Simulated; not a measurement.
# MnSe (Fm-3m): local probes and further properties, part 2 of 4

Aim: for MnSe (Fm-3m) in the cell below, make these runs: field gradients and densities at the nuclei; the cell as listed in the source, atoms relaxed; band edges over the zone; levels beside the band edges.

DFT r²SCAN, scalar-relativistic, plane waves, PAW.

## Step 3: The cell as listed in the source

The COD entry's cell or inner coordinates are ideal or old and differ from later refinements, so a difference from it is no clean test against experiment.

input.yaml reads:

```yaml
crystal:
  lattice:
    - [-2.72, -2.72, 5.44]
    - [-5.44, -2.72, 2.72]
    - [-2.72, -5.44, 2.72]
  atoms:
    - { symbol: Mn, position: [0.0, 0.0, 0.0], spin: 4.81 }
    - { symbol: Se, position: [1.2500000001, -0.7499999999, -0.7499999999] }
    - { symbol: Mn, position: [0.5, 0.5, 0.5], spin: -4.81 }
    - { symbol: Se, position: [1.7499999999, -0.2500000001, -0.2500000001] }
basis:
  ecutwfc: 500
  ecutrho_ratio: 4
kpoints:
  mp_grid: { grid: [8, 8, 8] }
hamiltonian:
  xc: r2scan
scf:
  occupations: { method: gaussian, width: 0.05 }
output:
  forces: true
  stress: true
  eigenvalues: true
  populations: true
  efg: { contact_densities: true, quadrupole_moments_barn: { Mn: 0.33 } }
magnetization:
  spin_polarized: true
relax:
  f_tol: 0.01
  max_steps: 40
```

On the command line:

```sh
$ dft run input.yaml --threads 2 --pin off --max-ram 5120MiB --backend cpu --events-out ev --progress --plain --runs-dir out
```

Log:

```text
Warning: output.stress: scf.convergence.dr2_threshold = 1e-7 eV (the SCF's general default) is looser than the 4e-10 eV advised for a printed stress (1e-10 eV for each atom of the cell: 4). What an SCF threshold leaves in a stress goes as its square root, and in the free energy as the threshold itself, and one threshold admits the most on a small cell: of the crystals measured, under no hybrid functional and no lock of the moments, on runs that ended without the residual-converged pass, on stresses that held no estimate of that error, the worst erred by over 100 MPa in a component at 1e-7 eV an atom and by under 5 at 1e-10. Every solve of this run answers to scf.convergence.dr2_threshold, and the tensor of one is reported: a single SCF on the reported geometry and on this run's grids (its basis.xc_grid and basis.ecutrho_ratio typed), with scf.convergence.dr2_threshold at 4e-10 eV or tighter, prints it and tightens no other solve. Else set scf.convergence.dr2_threshold to 4e-10 eV or tighter. The threshold is an SCF's pass mark: one that does not reach it within its budget of iterations ends unconverged, or closes short of it on a stop that the run arms, and scf.convergence.dr2_threshold's page says what that costs each kind of run
Warning: RAYON_NUM_THREADS=2 ignored (pool sized by the plan → 2); use --threads N
basis.fft_grid_basis auto: the FFT boxes are laid along the combinations [[1, 0, -1], [0, 1, -1], [0, 0, 1]] of the cell's own vectors, 3.847, 3.847 and 6.663 Å long. The dense box has 30×30×50 points. Along the cell's own vectors, as sized, it would have 50×50×50, 2.78 times as many. Of the 12 symmetry operations that the crystal satisfies within crystal.symmetry.tolerance (time reversal apart; of a slab, those that keep its plane) the dense box along the cell's own vectors carries 12, and the one as laid loses 8 of those. basis.fft_grid_basis: typed keeps the cell's own vectors: state it where this run's energies or levels are differenced outside the engine with another run's, or held beside a run that keeps those vectors.
Engine: dft, x86_64-unknown-linux-gnu
Pseudopotentials: kind: paw
Pseudopotential: Mn, paw, valence charge 15, recommended cutoff 500 eV (meta_gga), Mn.paw
Pseudopotential: Se, paw, valence charge 16, recommended cutoff 500 eV (meta_gga), Se.paw
Functional definition: r2SCAN
  parameter k0 = 0.174
  parameter k1 = 0.065
  parameter a1 = 4.9479
  exchange = r2scan_x(k0 = k0, k1 = k1, a1 = a1)
  correlation = r2scan_c
Crystal: 4 atoms, lattice volume = 80.495 Å³
Basis set: ecut = 500 eV, 1973 PW (Γ), FFT grids on a1−a3, a2−a3, a3, exchange–correlation on 120×120×200 points (64 copies of the dense FFT grid, shifted against one another)
Bands: 43, of which v1, the nominal top of the filled ones, is band 31 counted from 1 (30 counted from 0)
Symmetry: 12 space group operations
Space group: R-3m (ITA 166), of the structure as read, at distance tolerance 4.3e-5 Å
Magnetic group: BNS 166.102 (UNI 1332), of the structure as read, at distance tolerance 4.3e-5 Å
k-points: 65 of 512
Non-local potential: Mn, projectors of the file, l = 0: 3, l = 1: 2, l = 2: 3, l = 3: 1
Non-local potential: Se, projectors of the file, l = 0: 2, l = 1: 2, l = 2: 3, l = 3: 1
PAW form: soft (Blöchl's): semilocal exchange-correlation on the pseudo side does not see the compensation charge
PAW frozen core: Mn, regenerated for the run's functional (the file was generated under x = pbe(κ = 0.804, μ = 0.2195149727645171), c = pbe(β = 0.06672455060314922))
PAW frozen core: Se, regenerated for the run's functional (the file was generated under x = pbe(κ = 0.804, μ = 0.2195149727645171), c = pbe(β = 0.06672455060314922))
PAW one-centre angular grid: Mn, 590 points (default); XC on 160 Gauss nodes
PAW one-centre angular grid: Se, 590 points (default); XC on 160 Gauss nodes
Initial density: superposition of atomic densities (chi_scale 0.1, normalization cell, long waves kept (reshape's long-wave potential 0.00 eV rms))
Starting moments: Σ|m| = 9.62 μB on 2 of 4 sites
Starting magnetic order: antiferromagnet; a translation exchanges its spin sublattices: spin-degenerate at every k-point
Initial wavefunctions: pseudopotential atomic-orbital guess
Functional: x = r2scan, c = r2scan; τ floored in thin density (d = 2e-4 eV/Å³)
WARN: the translation (0.5, 0.5, 0.5) carries every atom to within crystal.symmetry.tolerance of an atom of its element with the starting moment reversed, but both spin channels are solved: site 1 translated lies 3.46e-10 (fractional; 3.77e-9 Å) from site 3 (counted from 0 in this solve's list of atoms, which can differ from the deck's where the deck declares a space group, asks for a supercell or sets defects), and one channel is solved only where every such distance is under 5.68e-14 (fractional). A two-channel solve makes about twice the Hamiltonian applications of a one-channel solve. Where the deck types every atom, coordinates typed digit for digit as the partner's plus the translation, between 0 and 1 (0.2553 and 0.7553), lie under that distance; relaxed ones, or ones converted from Cartesian, may not. crystal.symmetry.spin_inversion_symmetry: false solves both channels without this notice (see the input reference for what else it changes)
SCF iter   1: F=—  HF=-18769.217841 eV  |F-HF|=—  |Δ(HF+E_count)|=         —  Δρ=6.42e-2 (↑6.42e-2 ↓6.42e-2)  dr2=1.16e1  dr2_τ=2.17e-2  dr2_m=1.57e-1  M=-0.000 μB ∫|m|=9.013 μB  β_m=0.30  ethr=3.10e-3  ⟨swp⟩=4.3  Hψ=18502  notcnv=0  defer=36
Mixer restart at iter 1: flushing history
preconditioner: auto → Resta (q_TF=auto, 2.612 Å⁻¹)  ε∞=5.6  [insulator: Δε(μ)=0.309 eV  Ē_g=9.858 eV  σ=0.050 eV  W_gap=1.00  n_scr=28 (ndim 8)  ℏωp=21.1 eV  f_vac=0.000  D(μ)=0.00/eV (n_scr^D=0)  ε∞_Penn≈5.6]
spin=Collinear: Resta preconditioning applied to the charge; magnetization (m = ρ↑ − ρ↓) channel mixes plain (no charge-response kernel on spin).
SCF iter   2: F=—  HF=-18768.079669 eV  |F-HF|=—  |Δ(HF+E_count)|=    1.14e0  Δρ=2.91e-2 (↑2.91e-2 ↓2.91e-2)  dr2=2.70e0  dr2_τ=3.25e-2  dr2_m=3.08e-2  M=0.000 μB ∫|m|=9.173 μB  β_m=0.30  ethr=3.10e-3  ⟨swp⟩=3.0  Hψ=12097  notcnv=0  defer=758  κ⁻¹=1.0e0(r=1)
SCF iter   3: F=—  HF=-18767.916532 eV  |F-HF|=—  |Δ(HF+E_count)|=   1.63e-1  Δρ=9.93e-3 (↑9.93e-3 ↓9.93e-3)  dr2=2.08e-1  dr2_τ=2.30e-3  dr2_m=6.00e-3  M=0.000 μB ∫|m|=9.206 μB  β_m=0.30  ethr=3.10e-3  ⟨swp⟩=3.0  Hψ=8999  notcnv=0  defer=724  κ⁻¹=1.2e-2(r=2)
SCF iter   4: F=—  HF=-18767.856866 eV  |F-HF|=—  |Δ(HF+E_count)|=         —  Δρ=6.56e-3 (↑6.56e-3 ↓6.56e-3)  dr2=6.44e-2  dr2_τ=9.10e-4  dr2_m=3.04e-3  M=0.000 μB ∫|m|=9.224 μB  β_m=0.30  ethr=3.36e-4  ⟨swp⟩=2.5  Hψ=8149  notcnv=0  defer=716
Mixer restart at iter 4: flushing history
SCF iter   5: F=—  HF=-18767.848940 eV  |F-HF|=—  |Δ(HF+E_count)|=   7.93e-3  Δρ=4.74e-3 (↑4.74e-3 ↓4.74e-3)  dr2=3.93e-2  dr2_τ=4.50e-4  dr2_m=1.06e-3  M=0.000 μB ∫|m|=9.232 μB  β_m=0.30  ethr=1.04e-4  ⟨swp⟩=2.0  Hψ=6540  notcnv=0  defer=716  κ⁻¹=1.0e0(r=1)
SCF iter   6: F=—  HF=-18767.855049 eV  |F-HF|=—  |Δ(HF+E_count)|=   6.11e-3  Δρ=1.03e-3 (↑1.03e-3 ↓1.03e-3)  dr2=2.21e-3  dr2_τ=3.63e-5  dr2_m=2.96e-4  M=0.000 μB ∫|m|=9.257 μB  β_m=0.30  ethr=6.34e-5  ⟨swp⟩=2.7  Hψ=10708  notcnv=0  defer=716  κ⁻¹=1.4e-2(r=2)
SCF iter   7: F=—  HF=-18767.854920 eV  |F-HF|=—  |Δ(HF+E_count)|=   1.29e-4  Δρ=6.89e-4 (↑6.88e-4 ↓6.89e-4)  dr2=1.33e-3  dr2_τ=1.29e-5  dr2_m=8.70e-5  M=0.000 μB ∫|m|=9.261 μB  β_m=0.30  ethr=3.56e-6  ⟨swp⟩=2.0  Hψ=10414  notcnv=0  defer=712  κ⁻¹=7.0e-4(r=3)
SCF iter   8: F=—  HF=-18767.854622 eV  |F-HF|=—  |Δ(HF+E_count)|=   2.98e-4  Δρ=3.29e-4 (↑3.28e-4 ↓3.29e-4)  dr2=1.00e-4  dr2_τ=3.36e-6  dr2_m=2.27e-5  M=0.000 μB ∫|m|=9.261 μB  β_m=0.30  ethr=2.15e-6  ⟨swp⟩=2.0  Hψ=7906  notcnv=0  defer=712  κ⁻¹=1.5e-4(r=4)
SCF iter   9: F=—  HF=-18767.854604 eV  |F-HF|=—  |Δ(HF+E_count)|=   1.83e-5  Δρ=1.26e-4 (↑1.26e-4 ↓1.26e-4)  dr2=2.52e-5  dr2_τ=3.02e-7  dr2_m=1.06e-6  M=0.000 μB ∫|m|=9.260 μB  β_m=0.30  ethr=1.62e-7  ⟨swp⟩=2.0  Hψ=10078  notcnv=0  defer=708  κ⁻¹=1.2e-4(r=5)
SCF iter  10: F=—  HF=-18767.854634 eV  |F-HF|=—  |Δ(HF+E_count)|=   3.04e-5  Δρ=8.63e-5 (↑8.63e-5 ↓8.63e-5)  dr2=1.26e-5  dr2_τ=1.36e-7  dr2_m=6.28e-7  M=0.000 μB ∫|m|=9.260 μB  β_m=0.30  ethr=4.06e-8  ⟨swp⟩=1.2  Hψ=5612  notcnv=0  defer=708  κ⁻¹=4.1e-5(r=6)
SCF iter  11: F=—  HF=-18767.854646 eV  |F-HF|=—  |Δ(HF+E_count)|=   1.19e-5  Δρ=3.03e-5 (↑3.03e-5 ↓3.03e-5)  dr2=1.07e-6  dr2_τ=1.36e-8  dr2_m=3.63e-7  M=0.000 μB ∫|m|=9.259 μB  β_m=0.30  ethr=2.03e-8  ⟨swp⟩=2.0  Hψ=9490  notcnv=0  defer=708  κ⁻¹=1.9e-6(r=7)
SCF iter  12: F=-18767.854648 eV  HF=-18767.854648 eV  |F-HF|=2.01e-7  |Δ(HF+E_count)|=   2.04e-6  Δρ=1.11e-5 (↑1.11e-5 ↓1.11e-5)  dr2=2.54e-7  dr2_τ=3.19e-9  dr2_m=1.00e-8  M=0.000 μB ∫|m|=9.259 μB  ethr=1.72e-9  ⟨swp⟩=8.1  Hψ=25953  notcnv=0
SCF 1 converged in 12 iterations: F = -18767.854648 eV  dr2 = 2.54e-7
relax step   1: F+E_penalty+E_count = -18767.85464823 eV  Δ(F+E_penalty+E_count) = +0.000e0 eV  max|allowed force component| = 2.113e-7 eV/Å  Δτ_max = 0.0000 Å  (12 SCF iters, dr2 threshold 2.50e-6 eV, accepted)
Initial density: handed on by an earlier stage of this run
Starting moments: Σ|m| = 9.62 μB on 2 of 4 sites; this step starts from the density that it was given
Initial wavefunctions: those handed on with the density
the translation (0.5, 0.5, 0.5) carries every atom to within crystal.symmetry.tolerance of an atom of its element with the starting moment reversed, but both spin channels are solved: site 1 translated lies 3.46e-10 (fractional; 3.77e-9 Å) from site 3 (counted from 0 in this solve's list of atoms, which can differ from the deck's where the deck declares a space group, asks for a supercell or sets defects), and one channel is solved only where every such distance is under 5.68e-14 (fractional). A two-channel solve makes about twice the Hamiltonian applications of a one-channel solve. Where the deck types every atom, coordinates typed digit for digit as the partner's plus the translation, between 0 and 1 (0.2553 and 0.7553), lie under that distance; relaxed ones, or ones converted from Cartesian, may not. crystal.symmetry.spin_inversion_symmetry: false solves both channels without this notice (see the input reference for what else it changes)
iter 1 solved again at ethr=1.18e-10 eV; its pass at ethr=3.10e-3 eV (dr2=7.30e-8 eV) is discarded
SCF iter   1: F=—  HF=-18767.854648 eV  |F-HF|=—  |Δ(HF+E_count)|=         —  Δρ=7.98e-6 (↑7.98e-6 ↓7.93e-6)  dr2=1.04e-7  dr2_τ=1.71e-9  dr2_m=3.69e-9  M=0.000 μB ∫|m|=9.259 μB  β_m=0.30  ethr=1.18e-10  ⟨swp⟩=2.0  Hψ=15933  notcnv=0
preconditioner: auto → Resta (q_TF=auto, 2.612 Å⁻¹)  ε∞=5.5  [insulator: Δε(μ)=1.532 eV  Ē_g=9.932 eV  σ=0.050 eV  W_gap=1.00  n_scr=28 (ndim 8)  ℏωp=21.1 eV  f_vac=0.004  D(μ)=0.00/eV (n_scr^D=0)  ε∞_Penn≈5.5]
spin=Collinear: Resta preconditioning applied to the charge; magnetization (m = ρ↑ − ρ↓) channel mixes plain (no charge-response kernel on spin).
SCF iter   2: F=—  HF=-18767.854648 eV  |F-HF|=—  |Δ(HF+E_count)|=   1.85e-7  Δρ=6.48e-6 (↑6.48e-6 ↓6.47e-6)  dr2=7.44e-8  dr2_τ=2.18e-9  dr2_m=2.48e-9  M=0.000 μB ∫|m|=9.259 μB  β_m=0.30  ethr=1.18e-10  ⟨swp⟩=2.0  Hψ=8970  notcnv=0  κ⁻¹=1.0e0(r=1)
SCF iter   3: F=—  HF=-18767.854648 eV  |F-HF|=—  |Δ(HF+E_count)|=   1.41e-7  Δρ=6.49e-6 (↑6.48e-6 ↓6.49e-6)  dr2=9.71e-8  dr2_τ=5.99e-10  dr2_m=1.23e-9  M=0.000 μB ∫|m|=9.259 μB  β_m=0.30  ethr=1.18e-10  ⟨swp⟩=2.0  Hψ=8970  notcnv=0  κ⁻¹=2.9e-1(r=2)
SCF iter   4: F=—  HF=-18767.854648 eV  |F-HF|=—  |Δ(HF+E_count)|=   2.50e-8  Δρ=7.11e-6 (↑7.11e-6 ↓7.11e-6)  dr2=1.12e-7  dr2_τ=6.52e-10  dr2_m=1.74e-9  M=0.000 μB ∫|m|=9.259 μB  β_m=0.30  ethr=1.18e-10  ⟨swp⟩=1.0  Hψ=5590  notcnv=0  κ⁻¹=2.6e-2(r=3)
SCF iter   5: F=—  HF=-18767.854648 eV  |F-HF|=—  |Δ(HF+E_count)|=   1.17e-7  Δρ=2.23e-6 (↑2.22e-6 ↓2.23e-6)  dr2=9.78e-9  dr2_τ=1.05e-10  dr2_m=1.35e-9  M=0.000 μB ∫|m|=9.259 μB  β_m=0.30  ethr=1.18e-10  ⟨swp⟩=2.0  Hψ=7779  notcnv=0  κ⁻¹=3.7e-4(r=4)
SCF iter   6: F=-18767.854648 eV  HF=-18767.854648 eV  |F-HF|=1.14e-8  |Δ(HF+E_count)|=   2.26e-8  Δρ=2.42e-6 (↑2.42e-6 ↓2.42e-6)  dr2=1.65e-8  dr2_τ=8.49e-11  dr2_m=1.20e-9  M=0.000 μB ∫|m|=9.259 μB  ethr=1.58e-11  ⟨swp⟩=2.8  Hψ=16651  notcnv=0
SCF 2 converged in 6 iterations: F = -18767.854648 eV  dr2 = 1.65e-8
relax step   2: F+E_penalty+E_count = -18767.85464833 eV  Δ(F+E_penalty+E_count) = -9.865e-8 eV  max|allowed force component| = 4.712e-10 eV/Å  Δτ_max = 0.0000 Å  (6 SCF iters, accepted)
the translation (0.5, 0.5, 0.5) carries every atom to within crystal.symmetry.tolerance of an atom of its element with the starting moment reversed, but both spin channels are solved: site 1 translated lies 3.46e-10 (fractional; 3.77e-9 Å) from site 3 (counted from 0 in this solve's list of atoms, which can differ from the deck's where the deck declares a space group, asks for a supercell or sets defects), and one channel is solved only where every such distance is under 5.68e-14 (fractional). A two-channel solve makes about twice the Hamiltonian applications of a one-channel solve. Where the deck types every atom, coordinates typed digit for digit as the partner's plus the translation, between 0 and 1 (0.2553 and 0.7553), lie under that distance; relaxed ones, or ones converted from Cartesian, may not. crystal.symmetry.spin_inversion_symmetry: false solves both channels without this notice (see the input reference for what else it changes)
iter 1 solved again at ethr=6.99e-12 eV; its pass at ethr=3.10e-3 eV (dr2=4.33e-9 eV) is discarded
SCF iter   1: F=—  HF=-18767.854648 eV  |F-HF|=—  |Δ(HF+E_count)|=         —  Δρ=1.66e-6 (↑1.66e-6 ↓1.66e-6)  dr2=6.19e-9  dr2_τ=5.27e-11  dr2_m=6.62e-10  M=0.000 μB ∫|m|=9.259 μB  β_m=0.30  ethr=6.99e-12  ⟨swp⟩=2.0  Hψ=17946  notcnv=0
spin=Collinear: Resta preconditioning applied to the charge; magnetization (m = ρ↑ − ρ↓) channel mixes plain (no charge-response kernel on spin).
SCF iter   2: F=-18767.854648 eV  HF=-18767.854648 eV  |F-HF|=5.90e-9  |Δ(HF+E_count)|=   5.19e-9  Δρ=1.81e-6 (↑1.80e-6 ↓1.81e-6)  dr2=8.77e-9  dr2_τ=8.16e-11  dr2_m=9.11e-10  M=0.000 μB ∫|m|=9.259 μB  ethr=6.99e-12  ⟨swp⟩=2.2  Hψ=14040  notcnv=0
SCF 3 converged in 2 iterations: F = -18767.854648 eV  dr2 = 8.77e-9
SCF converged after 2 iterations
Stability not checked: this state was not tested for a lower state beside it, because the mixer in use, unlike msr1, does not test its closes by its own steps (another_mixer; see scf.mixing.algorithm and scf.lower_state_search)
Magnetization: 0.0000 μB (31.0000 up, 31.0000 down)
Absolute magnetization: 9.2641 μB (∫|ρ↑−ρ↓|, with the PAW one-centre terms)
Spin contamination: 4.8509 ħ² per cell (⟨S²⟩ above its minimum at these occupations)
Per-site moments (μB) at R_I (Å): [(4.382355316406691, 1.1219999995511996), (-1.1264330827855188e-9, 1.1219999995512004), (-4.382355317176521, 1.1220000004487996), (-1.126433003134856e-9, 1.1219999995511996)]
Free energy (F): -18767.854648 eV
Harris-Foulkes:  -18767.854648 eV  (|F-HF|=5.90e-9)
Internal energy: -18767.854648 eV  (E = F + TS)
E sigma→0 (E₀):  -18767.854648 eV
Fermi energy:    11.253518 eV
--- Per-component energies (eV) ---
  E_band       = -1354.728316
  E_kinetic    = 837.397885
  E_local      = -8825.575746  (includes V_loc(G=0)·N_el)
  E_nonlocal   = -679.092282
  E_hartree    = 4025.174047
  E_xc         = -410.988706
  E_vxc        = -525.868509  (∫ρ·V_xc dr)
  E_paw        = -6488.641593  (= ΣΔE_a)
  E_vpaw       = -243.402277  (= ΣTr[D̂ρ^β])
  E_aug_tail   = -0.000439  (compensation charges beyond the density's cutoff)
  E_vtau       = 31.461034  (kinetic-family band-sum trace: ∫τ·v_τ [+ j·A + Jᵃ·Aᵃ] dr)
  E_ewald      = -7222.032187
  E_core_change = -4.095627  (= ΣΔE_core)
  E_smearing   = -0.000000  (= −TS)
  E_closure    = -0.000000  (closes the sum)
  Σ components = -18767.854648   (vs F -18767.854648, Δ=0.00e0)
--- Forces (eV/Å), atoms counted from 1 ---
  atom   1  Mn    -0.00000000     0.00000000    -0.00000000
  atom   2  Se     0.00000001     0.00000001    -0.00000001
  atom   3  Mn    -0.00000000    -0.00000000    -0.00000000
  atom   4  Se    -0.00000001    -0.00000001     0.00000001
  max |Σ_I F_I| component: 0.00e0 eV/Å
--- Stress (GPa, compression-positive) ---
       -0.698292      -0.061326       0.061326
       -0.061326      -0.698292       0.061326
        0.061326       0.061326      -0.698292
  P = ⅓ Tr σ = -0.6983 GPa (-6.983 kbar)
--- PAW observables at the nuclei: V_zz in 10²¹ V/m², potentials from the cell's mean, atoms counted from 1 ---
  atom   1  Mn V_zz =    -0.089974   η = 0.0000   by run symmetry: allowed   C_q = -0.7179 MHz
            electrostatic potential = -3029.351688 V   contact ρ = 87689.746300 e/Å³   contact ρ_s (e/Å³): all electrons -3.202458, valence +6.645010
  atom   2  Se V_zz =    -0.464416   η = 0.0000   by run symmetry: allowed
            electrostatic potential = -4712.772724 V   contact ρ = 262650.692285 e/Å³   contact ρ_s (e/Å³): all electrons -0.000000, valence +0.000000
  atom   3  Mn V_zz =    -0.089974   η = 0.0000   by run symmetry: allowed   C_q = -0.7179 MHz
            electrostatic potential = -3029.351688 V   contact ρ = 87689.746300 e/Å³   contact ρ_s (e/Å³): all electrons +3.202458, valence -6.645010
  atom   4  Se V_zz =    -0.464416   η = 0.0000   by run symmetry: allowed
            electrostatic potential = -4712.772724 V   contact ρ = 262650.692285 e/Å³   contact ρ_s (e/Å³): all electrons -0.000000, valence +0.000000
--- Band table (eV; the first three rows and the last of 130) ---
  k-point 0 ↑: bands = ["-74.6434", "-68.4701", "-42.1371", "-42.1345", "-42.1345", "-37.5071", "-37.5071", "-37.5065", "-37.5065", "-37.4998", "-37.4998", "-37.4993", "-37.4993", "-37.4982", "-37.4980", "-35.9873", "-35.9873", "-35.9809", "-3.8811", "-2.6863", "4.3643", "6.3868", "6.3868", "7.2605", "7.2605", "7.4713", "9.3849", "9.3849", "9.5782", "9.5782", "9.5841", "12.6408", "12.6408", "12.6842", "13.2658", "13.8935", "13.8935", "14.3070", "16.8388", "16.8388", "20.1849", "20.3533", "20.3533"]
  k-point 1 ↑: bands = ["-74.6434", "-68.4701", "-42.1371", "-42.1350", "-42.1346", "-37.5072", "-37.5071", "-37.5065", "-37.5064", "-37.4998", "-37.4997", "-37.4993", "-37.4993", "-37.4982", "-37.4980", "-35.9883", "-35.9876", "-35.9807", "-3.7510", "-2.6492", "4.5679", "6.3020", "6.4179", "7.1441", "7.2124", "7.4469", "8.3884", "8.9513", "9.1521", "9.6116", "9.9312", "12.5868", "12.6842", "12.8055", "13.3266", "13.6773", "14.3274", "15.1684", "16.7693", "17.4827", "19.2410", "20.1158", "20.1736"]
  k-point 2 ↑: bands = ["-74.6434", "-68.4700", "-42.1370", "-42.1360", "-42.1349", "-37.5072", "-37.5070", "-37.5067", "-37.5062", "-37.4998", "-37.4996", "-37.4994", "-37.4992", "-37.4980", "-37.4979", "-35.9905", "-35.9880", "-35.9801", "-3.4009", "-2.5609", "5.0895", "6.0951", "6.3610", "6.4606", "7.1662", "7.3481", "7.6107", "8.1377", "8.6802", "9.6346", "9.6807", "12.4001", "12.7755", "13.0818", "13.3062", "13.4062", "15.1048", "16.0871", "17.5633", "18.1208", "18.4996", "18.8103", "19.8830"]
  k-point 64 ↓: bands = ["-74.6434", "-68.4701", "-42.1371", "-42.1345", "-42.1345", "-37.5074", "-37.5074", "-37.5062", "-37.5062", "-37.4996", "-37.4996", "-37.4995", "-37.4995", "-37.4982", "-37.4981", "-35.9874", "-35.9874", "-35.9810", "-3.3677", "-3.3501", "5.9087", "6.4922", "6.4922", "6.6236", "7.2682", "7.2682", "7.9016", "8.5476", "8.5476", "10.4880", "10.4880", "12.5340", "12.5743", "12.5743", "13.5517", "13.5517", "14.9502", "15.5252", "18.3651", "18.6203", "18.6203", "18.8775", "18.8775"]
--- Relaxed structure (2 steps of the walk, 2 accepted, 0 SCFs on fresh bases) ---
  F+E_penalty+E_count = -18767.85464833 eV   max|allowed force component| = 4.712e-10 eV/Å
  atoms:
    - { symbol: Mn, position: [0.0, 0.0, 0.0] }
    - { symbol: Se, position: [1.2500000000999998, -0.7499999999, -0.7499999999] }
    - { symbol: Mn, position: [0.5, 0.5, 0.5] }
    - { symbol: Se, position: [1.7499999998999995, -0.25000000009999984, -0.25000000009999984] }
--- Löwdin populations: 4 sites ---
  site symbol       q [e]    m [muB]
     0     Mn     13.9070     4.5712
     1     Se     16.9766    -0.0000
     2     Mn     13.9070    -4.5712
     3     Se     16.9766    -0.0000
  spilling = 0.003754 (of n_electrons = 62.000000)
```

Wall time 64 s (2 threads of Intel Xeon Platinum 8488C (Sapphire Rapids), shared host); peak memory 1.1 GiB.

The steps of the relaxation:

```
step  energy from step 1 (meV/atom)  largest force component (eV/Å)
   1                            0.0                           0.000
   2                            0.0                           0.000
```

Step 1 is the start. The run keeps the 12 symmetry operations that it found, so it can't reach a distortion that breaks them.

Result: volume 20.124 Å³/atom, pressure -0.70 GPa, mesh gap 1.53 eV, moments in the atoms' spheres Mn 4.38, -4.38 μB.

```
site  Vzz (10²¹ V/m²)     η  isotope  CQ (MHz)
 Mn1           -0.090  0.00     55Mn     -0.72
 Se2           -0.464  0.00        -         -
 Mn3           -0.090  0.00     55Mn     -0.72
 Se4           -0.464  0.00        -         -
```

(Part 2 of 4 ends here.)
